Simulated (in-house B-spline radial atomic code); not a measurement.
# Cs: ionisation energy by several methods

Aim: the ionisation energy of Cs by several methods, each as the difference of two self-consistent energies (Cs and the next ion, [Kr] 4d10 5s2 5p6).

Method: Dirac-Coulomb, several functionals; spherical all-electron atom at the radial basis limit. Code: in-house B-spline radial atomic code version 1.

### Step 1. What is computed

```
element       : caesium (Z = 55)
charge        : 0
electrons     : 55
configuration : [Xe] 6s1
nucleus       : Fermi, rms radius 4.804 fm
```

Outer shells as boxes (Hund's rule):

[Xe] 6s1
```
[Xe] core
6s [↑ ]
```

The boxes only draw the filling; these runs are spin-restricted and spherical.

### Step 2. PBEsol, a GGA

Settings of the run:

```ini
Z = 55
electrons = 55.0
configuration = [Xe] 6s1
hamiltonian = dirac
method = pbesol
spin_polarised = False
nucleus = fermi
rms_radius = 4.8041
mass_number = 133
atomic_mass = 132.905451958
speed_of_light = 137.035999084
```

### Step 3. LDA (PW92)

Changes to the settings of step 2:

```diff
@@ -4,3 +4,3 @@
 hamiltonian = dirac
-method = pbesol
+method = lda,pw
 spin_polarised = False
```

### Step 4. OLYP, a GGA

Changes to the settings of step 3:

```diff
@@ -4,3 +4,3 @@
 hamiltonian = dirac
-method = lda,pw
+method = optx,lyp
 spin_polarised = False
```

### Step 5. BLYP, a GGA

Changes to the settings of step 4:

```diff
@@ -4,3 +4,3 @@
 hamiltonian = dirac
-method = optx,lyp
+method = b88,lyp
 spin_polarised = False
```

### Step 6. relativistic LDA

Changes to the settings of step 5:

```diff
@@ -4,3 +4,3 @@
 hamiltonian = dirac
-method = b88,lyp
+method = lda_x_rel,vwn
 spin_polarised = False
```

### Step 7. PW91, a GGA

Changes to the settings of step 6:

```diff
@@ -4,3 +4,3 @@
 hamiltonian = dirac
-method = lda_x_rel,vwn
+method = pw91,pw91
 spin_polarised = False
```

Before running: The tabulated ionisation energy is 3.89391 ± 1.7e-10 eV (measured; NIST Atomic Spectra Database). What does each method give, and which comes nearest?

As calculated:

| method | rung | total energy (hartree) | ΔSCF (eV) | −ε highest (eV) | ΔSCF less tabulated (eV) |
| --- | --- | --- | --- | --- | --- |
| LDA (PW92) | LDA | -7783.8774 | 3.996 | 2.225 (6s1/2) | +0.102 |
| relativistic LDA | LDA | -7772.3731 | 3.990 | 2.221 (6s1/2) | +0.096 |
| PBEsol | GGA | -7786.8507 | 3.791 | 2.084 (6s1/2) | -0.103 |
| OLYP | GGA | -7792.9252 | 3.784 | 1.809 (6s1/2) | -0.110 |
| BLYP | GGA | -7790.6798 | 3.882 | 2.015 (6s1/2) | -0.012 |
| PW91 | GGA | -7791.0235 | 3.891 | 2.094 (6s1/2) | -0.002 |

The tabulated ionisation energy is 3.89391 ± 1.7e-10 eV (measured; NIST Atomic Spectra Database). PW91 comes nearest (-0.002 eV) and OLYP is farthest (-0.110 eV, 2.8 %). Open shells are averaged (over orientations, and over spins where the run is restricted), while tables refer to the lowest levels. For the semilocal functionals minus the highest level recovers only 48 to 56 % of their own ΔSCF value, a mark of self-interaction.

Members of this set that are not shown: 8 used exact exchange with fractional occupations of an open shell, which is unsound here.

**Sources of the measured values.**

From NIST Atomic Spectra Database: ionisation energy of Cs 3.89391 eV.

Time and hardware: 6 timed runs behind this took 2.2 to 2.3 s of wall time each (median 2.2 s), on one thread (processor not recorded).
